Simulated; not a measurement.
# TiH (doublet): from Hartree-Fock to the top rungs at distance Ti1–H2 = 3.194 Å, def2-TZVP

Aim: climb from Hartree-Fock through coupled cluster and multireference methods for TiH (doublet) at one geometry and basis, and see what each rung misses.

Method: def2-TZVP, core rule «outside noble gas», up to 9 orbitals frozen; program: unnamed code, Gaussian basis.

Plan: UHF; CCSD(T) on ROHF; CCSD(T) on UHF; CISD as a restricted active space (open shells left free, so some higher excitations enter); CCSDT(Q) on ROHF; CCSDT(Q) on UHF; CASSCF and MRCISD+Q, 3 electrons in 3 orbitals; CASSCF and NEVPT2, 3 electrons in 3 orbitals; Full CI.

52 further runs of the same task are left out: 33 for a known fault of the program, 12 that didn't finish, 7 set aside as unsound or not needed. Runs told in other sessions of the task aren't counted.

## (1) The system

The geometry derives from a PBE0/def2-TZVP stationary point (not a proven minimum). One bond is set to the value named and the two fragments are kept rigid.

2 atoms, charge 0, spin multiplicity 2.

Atoms are counted from 1 here; the program's logs count them from 0.

No contacts short enough for the rule that draws bonds.

In the tables R marks a restricted open-shell determinant and U an unrestricted one; 'pair' is the active space of 3 electrons in 3 orbitals; energies count from the table's Hartree-Fock row.

## (2) UHF

The input, in.yaml:

```yaml
crystal:
  periodic: [false, false, false]
  atoms:
    - {symbol: Ti, position_ang: [0.000000, 0.000000, 0.000000]}
    - {symbol: H, position_ang: [0.000000, 0.000000, 3.194000]}
basis:
  gaussian: {orbitals: def2-TZVP}
magnetization: {spin_polarized: true, initial_magnetization: 1}
hamiltonian: {xc: hf}
output: {orbitals: {seedname: orbitals}}
```

Run with:

```sh
$ dft run in.yaml --threads 1 --pin off --events-out ev --progress --plain --max-ram 2393MiB
```

Log (excerpt; [...] marks lines left out):

```text
Functional definition: HF
  name "HF"
  cite "Fock, Z. Phys. 61, 126 (1930) doi:10.1007/BF01340294"
  parent pbe
[...]
450 factors; integrals over basis functions are off by at most 3.8e-4 eV
[...]
mean field -23099.63174745 eV, -848.8958092260 hartree, gradient 2.6e-6 eV, S^2 1.877485; 18 other end points of the search recorded, 0 dependent functions left out
reference -23099.63174745 eV, -848.8958092260 hartree; 12, 11 occupied and 39, 40 virtual orbitals, 450 factors
Total energy: -23099.63174745 eV, -848.8958092260 hartree
```

Run time: 7 s. Hardware: 1 thread of Arm Neoverse V1, shared host.

From the report: ⟨S²⟩ of the determinant 1.877 (pure doublet: 0.75). The determinant of HF (⟨S²⟩ 1.88) is far from a pure spin state, so its energy mixes those of several spin states; that is harmless only where they are near-degenerate.

## (3) CCSD(T) on ROHF

The input, in.yaml:

```yaml
crystal:
  periodic: [false, false, false]
  atoms:
    - {symbol: Ti, position_ang: [0.000000, 0.000000, 0.000000]}
    - {symbol: H, position_ang: [0.000000, 0.000000, 3.194000]}
basis:
  gaussian: {orbitals: def2-TZVP}
magnetization: {spin_polarized: false, initial_magnetization: 1}
correlation: {method: ccsd_t, electrons: outside_noble_gas}
```

The command is unchanged.

Log (excerpt; [...] marks lines left out):

```text
Functional definition: HF
  name "HF"
  cite "Fock, Z. Phys. 61, 126 (1930) doi:10.1007/BF01340294"
  parent pbe
[...]
450 factors; integrals over basis functions are off by at most 3.8e-4 eV
[...]
mean field -23097.20122241 eV, -848.8064890781 hartree, gradient 9.9e-6 eV, S^2 0.750000; 31 other end points of the search recorded, 0 dependent functions left out
[...]
determinant -23097.20122241 eV, -848.8064890781 hartree, with singles and doubles -23099.37395639 eV, -848.8863355793 hartree
determinant -23097.19457385 eV, -848.8062447482 hartree, with singles and doubles -23099.45992752 eV, -848.8894949600 hartree
determinant -23097.18951119 eV, -848.8060586988 hartree, with singles and doubles -23099.35897108 eV, -848.8857848793 hartree
determinant -23097.15541499 eV, -848.8048056865 hartree, with singles and doubles -23099.33782938 eV, -848.8850079362 hartree
[...]
determinant -23095.05005621 eV, -848.7274351785 hartree, with singles and doubles -23097.41885486 eV, -848.8144869233 hartree
determinant -23095.05005621 eV, -848.7274351785 hartree, with no singles and doubles
unrestricted determinant -23099.63174745 eV, -848.8958092260 hartree, S^2 1.8775
9 core orbitals not correlated: weight in the atoms' cores, before any rotation towards them, 1.000 or more for the frozen orbitals, at most 0.000 for the correlated occupied ones
reference -23096.58736919 eV, -848.7839303884 hartree; 3, 2 occupied and 39, 40 virtual orbitals, 450 factors
second order -1.93071609 eV of doubles, -0.00608443 eV of singles
cycle   1  -4.21668881 eV  change   -2.5e-6 eV  update   3.2e-5
[...]
cycle   7  -4.21669558 eV  change   -5.5e-7 eV  update   2.1e-6
perturbative correction -0.35597663 eV, -0.0130818998 hartree
WARN: the results are in doubt because among natural orbitals full CI differs from the method by +0.238 eV
Total energy: -23101.16004139 eV, -848.9519729925 hartree
In doubt: among natural orbitals full CI differs from the method by +0.238 eV
```

Wall time 45 s (1 thread of Arm Neoverse V1, shared host).

From the report: correlation -4.5727 eV; T1 0.543; largest double amplitude 0.27. Mind the lines of doubt at the end of the log.

## (4) CCSD(T) on UHF

in.yaml: that of step 3 with these lines changed.

```diff
@@ -7,3 +7,3 @@
   gaussian: {orbitals: def2-TZVP}
-magnetization: {spin_polarized: false, initial_magnetization: 1}
+magnetization: {spin_polarized: true, initial_magnetization: 1}
 correlation: {method: ccsd_t, electrons: outside_noble_gas}
```

Same command.

Log (excerpt; [...] marks lines left out):

```text
Functional definition: HF
  name "HF"
  cite "Fock, Z. Phys. 61, 126 (1930) doi:10.1007/BF01340294"
  parent pbe
[...]
450 factors; integrals over basis functions are off by at most 3.8e-4 eV
[...]
mean field -23099.63174745 eV, -848.8958092260 hartree, gradient 2.6e-6 eV, S^2 1.877485; 52 other end points of the search recorded, 0 dependent functions left out
determinant -23099.63174745 eV, -848.8958092260 hartree, with singles and doubles -23100.95009060 eV, -848.9442574431 hartree
determinant -23099.62933485 eV, -848.8957205645 hartree, with singles and doubles -23100.94541106 eV, -848.9440854732 hartree
determinant -23099.33710297 eV, -848.8849812412 hartree, with singles and doubles -23100.78155879 eV, -848.9380640136 hartree
determinant -23099.30685730 eV, -848.8838697332 hartree, with singles and doubles -23100.77157385 eV, -848.9376970736 hartree
[...]
determinant -23098.86439900 eV, -848.8676096905 hartree, with singles and doubles -23100.71976890 eV, -848.9357932768 hartree
determinant -23098.86246165 eV, -848.8675384943 hartree, with singles and doubles -23100.71256886 eV, -848.9355286802 hartree
determinant -23098.86035839 eV, -848.8674612008 hartree, with singles and doubles -23100.70979735 eV, -848.9354268291 hartree
determinant -23098.83261829 eV, -848.8664417712 hartree, with singles and doubles -23100.69740447 eV, -848.9349713990 hartree
9 core orbitals not correlated: weight in the atoms' cores, before any rotation towards them, 1.000 or more for the frozen orbitals, at most 0.000 for the correlated occupied ones
reference -23099.63174745 eV, -848.8958092260 hartree; 3, 2 occupied and 39, 40 virtual orbitals, 450 factors
second order -0.87866251 eV of doubles, -0.00000000 eV of singles
cycle   1  -1.32235051 eV  change    2.2e-7 eV  update   4.6e-6
perturbative correction -0.03799372 eV, -0.0013962434 hartree
Total energy: -23100.99209168 eV, -848.9458009543 hartree
```

Run time: 37 s. Hardware: 1 thread of Arm Neoverse V1, shared host.

From the report: ⟨S²⟩ of the determinant 1.877 (pure doublet: 0.75); correlation -1.3603 eV; T1 0.046; largest double amplitude 0.09. The determinant of CCSD(T) (⟨S²⟩ 1.88) is far from a pure spin state, so its energy mixes those of several spin states; high orders of coupled cluster remove much of that, low ones don't.

## (5) CISD as a restricted active space (open shells left free, so some higher excitations enter)

The input, in.yaml:

```yaml
crystal:
  periodic: [false, false, false]
  atoms:
    - {symbol: Ti, position_ang: [0.000000, 0.000000, 0.000000]}
    - {symbol: H, position_ang: [0.000000, 0.000000, 3.194000]}
basis:
  gaussian: {orbitals: def2-TZVP}
magnetization: {spin_polarized: false, initial_magnetization: 1}
correlation: {active_space: {ras: {orbitals: [2, 1, 39], electrons: 5, max_holes: 2, max_particles: 2}, fixed_orbitals: true}}
```

Same command.

Log (excerpt; [...] marks lines left out):

```text
Functional definition: HF
  name "HF"
  cite "Fock, Z. Phys. 61, 126 (1930) doi:10.1007/BF01340294"
  parent pbe
[...]
450 factors; integrals over basis functions are off by at most 3.8e-4 eV
[...]
mean field -23097.20122241 eV, -848.8064890781 hartree, gradient 9.9e-6 eV, S^2 0.750000; 21 other end points of the search recorded, 0 dependent functions left out
reference -23097.20122241 eV, -848.8064890781 hartree; 12, 11 occupied and 39, 40 virtual orbitals, 450 factors
state -23099.88251510 eV, -848.9050247672 hartree
Total energy: -23099.88251510 eV, -848.9050247672 hartree
```

Run time: 7.5 s. Hardware: 1 thread of Arm Neoverse V1, shared host.

From the report: 4,666 determinants.

## (6) CCSDT(Q) on ROHF

in.yaml: that of step 5 with these lines changed.

```diff
@@ -8,2 +8,2 @@
 magnetization: {spin_polarized: false, initial_magnetization: 1}
-correlation: {active_space: {ras: {orbitals: [2, 1, 39], electrons: 5, max_holes: 2, max_particles: 2}, fixed_orbitals: true}}
+correlation: {method: ccsdt_q, electrons: outside_noble_gas}
```

The command is unchanged.

Log (excerpt; [...] marks lines left out):

```text
Functional definition: HF
  name "HF"
  cite "Fock, Z. Phys. 61, 126 (1930) doi:10.1007/BF01340294"
  parent pbe
[...]
745 factors; integrals over basis functions are off by at most 2.1e-7 eV
[...]
mean field -23097.20123396 eV, -848.8064895029 hartree, gradient 2.2e-6 eV, S^2 0.750000; 29 other end points of the search recorded, 0 dependent functions left out
[...]
determinant -23097.20123396 eV, -848.8064895029 hartree, with singles and doubles -23099.37393639 eV, -848.8863348442 hartree
determinant -23097.19457865 eV, -848.8062449245 hartree, with singles and doubles -23099.45954089 eV, -848.8894807516 hartree
determinant -23097.15542058 eV, -848.8048058920 hartree, with singles and doubles -23099.33768781 eV, -848.8850027336 hartree
determinant -23097.14675584 eV, -848.8044874687 hartree, with singles and doubles -23099.29927803 eV, -848.8835912001 hartree
[...]
determinant -23096.35997501 eV, -848.7755738066 hartree, with singles and doubles -23100.48214143 eV, -848.9270606282 hartree
determinant -23095.05006131 eV, -848.7274353661 hartree, with singles and doubles -23097.41886391 eV, -848.8144872560 hartree
determinant -23095.05006131 eV, -848.7274353661 hartree, with no singles and doubles
[...]
unrestricted determinant -23099.63174966 eV, -848.8958093072 hartree, S^2 1.8775
9 core orbitals not correlated: weight in the atoms' cores, before any rotation towards them, 1.000 or more for the frozen orbitals, at most 0.000 for the correlated occupied ones
reference -23096.58736952 eV, -848.7839304007 hartree; 3, 2 occupied and 39, 40 virtual orbitals, 745 factors
second order -1.93073746 eV of doubles, -0.00608436 eV of singles
cycle   1  -2.38982686 eV  change   -4.5e-1 eV  update   1.5e-1
[...]
cycle  60  -4.32199896 eV  change    3.6e-8 eV  update   1.5e-7
perturbative correction -0.00566345 eV, -0.0002081280 hartree
Total energy: -23100.91503193 eV, -848.9429690610 hartree
```

Run time: 98 s. Hardware: 1 thread of Arm Neoverse V1, shared host.

From the report: correlation -4.3277 eV; T1 0.392; largest double amplitude 0.33.

(Part 1 of 2 ends here.)
